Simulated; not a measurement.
Geometry optimisation, DFT PBE-D3(BJ), scalar-relativistic, plane waves, PAW.

input.yaml

```yaml
crystal:
  lattice:
    - [5.801, 0.0, 0.0]
    - [-2.9005, 5.023813, 0.0]
    - [0.0, 0.0, 15.2435]
  atoms:
    - { symbol: W, position: [0.0, 0.0, 0.0656017] }
    - { symbol: C, position: [0.3333333, 0.1666667, 0.1583954] }
    - { symbol: W, position: [0.0, 0.0, 0.251189] }
    - { symbol: C, position: [0.3333333, 0.1666667, 0.3439827] }
    - { symbol: W, position: [0.0, 0.5, 0.0656017] }
    - { symbol: C, position: [0.3333333, 0.6666667, 0.1583954] }
    - { symbol: W, position: [0.0, 0.5, 0.251189] }
    - { symbol: C, position: [0.3333333, 0.6666667, 0.3439827] }
    - { symbol: W, position: [0.5, 0.0, 0.0656017] }
    - { symbol: C, position: [0.8333333, 0.1666667, 0.1583954] }
    - { symbol: W, position: [0.5, 0.0, 0.251189] }
    - { symbol: C, position: [0.8333333, 0.1666667, 0.3439827] }
    - { symbol: W, position: [0.5, 0.5, 0.0656017] }
    - { symbol: C, position: [0.8333333, 0.6666667, 0.1583954] }
    - { symbol: W, position: [0.5, 0.5, 0.251189] }
    - { symbol: C, position: [0.8333333, 0.6666667, 0.3439827] }
    - { symbol: S, position: [0.0741969, 0.4039374, 0.4240168] }
    - { symbol: H, position: [0.0302284, 0.1570525, 0.4371371] }
    - { symbol: H, position: [0.3364501, 0.5139067, 0.4371371] }
basis:
  ecutwfc: 420.0
kpoints:
  mp_grid: { grid: [3, 3, 1] }
hamiltonian:
  xc: pbe
  dispersion: d3bj
  pseudopotentials: { kind: paw, paw: { folder: soft_1 } }
scf:
  occupations: { method: gaussian, width: 0.05 }
  lower_state_search: "off"
relax:
  f_tol: 0.03
  max_steps: 60
  adjacent_minimum: "off"
  constraints: [{ sites: [0, 4, 8, 12] }]
output:
  write_density: true
  write_potential: true
  elf: true
  volumetric_format: npy
```

Command:

```bash
$ dft run input.yaml --threads 2 --pin off --max-ram 5120MiB --backend cpu --events-out ev --progress --plain --runs-dir out
```

Task: Where does it end, and by what steps?

Result: The run converged. Limits of this set-up: coarse k mesh, thin slab, slab without dipole correction. After 19 steps the energy has fallen by 6.947 eV; S17 moved furthest, 1.58 Å. Parted: C8–S17 (1.94 → 3.25 Å), S17–H19 (1.34 → 2.81 Å). Joined: C8–H19 (1.68 → 1.09 Å).

```
step  energy less start (eV)  largest force component (eV/Å)  accepted
   0                  0.0000                           4.722       yes
   1                 -2.2851                           3.068       yes
   2                 -3.2337                           2.912       yes
   3                 -4.1863                           3.276       yes
   4                 -5.1832                           2.617       yes
   5                 -5.9989                           2.228       yes
   6                 -6.4381                           1.316       yes
   7                 -6.5937                           0.416       yes
   8                 -6.6303                           0.600       yes
   9                 -6.6628                           0.173       yes
  10                 -6.6923                           0.223       yes
  11                 -6.7487                           0.357       yes
  12                 -6.8087                           0.635       yes
  13                 -6.8497                           0.831       yes
  14                 -6.8956                           0.894       yes
  15                 -6.9015                           0.729       yes
  16                 -6.9390                           0.421       yes
  17                 -6.9452                           0.140       yes
  18                 -6.9465                           0.035       yes
  19                 -6.9466                           0.016       yes
```

```xyz
19
Lattice="5.8010 0.0000 0.0000 -2.9005 5.0238 0.0000 0.0000 0.0000 15.2435" Properties=species:S:1:pos:R:3
W 0.000 0.000 1.000
C 1.442 0.835 2.310
W 0.023 -0.008 3.859
C 1.541 0.813 4.968
W -1.450 2.512 1.000
C 0.004 3.346 2.328
W -1.422 2.504 3.820
C 0.000 3.344 5.079
W 2.901 0.000 1.000
C 4.359 0.832 2.330
W 2.915 -0.019 3.820
C 4.323 0.818 5.103
W 1.450 2.512 1.000
C 2.901 3.355 2.312
W 1.461 2.503 3.866
C 2.982 3.297 4.950
S -1.373 0.617 6.798
H -0.134 1.158 6.987
H 0.095 3.306 6.166
```

Time of the run: 2.7 min on 2 threads of Intel(R) Xeon(R) 6975P-C (Granite Rapids) (shared host), peak memory 0.98 GiB.
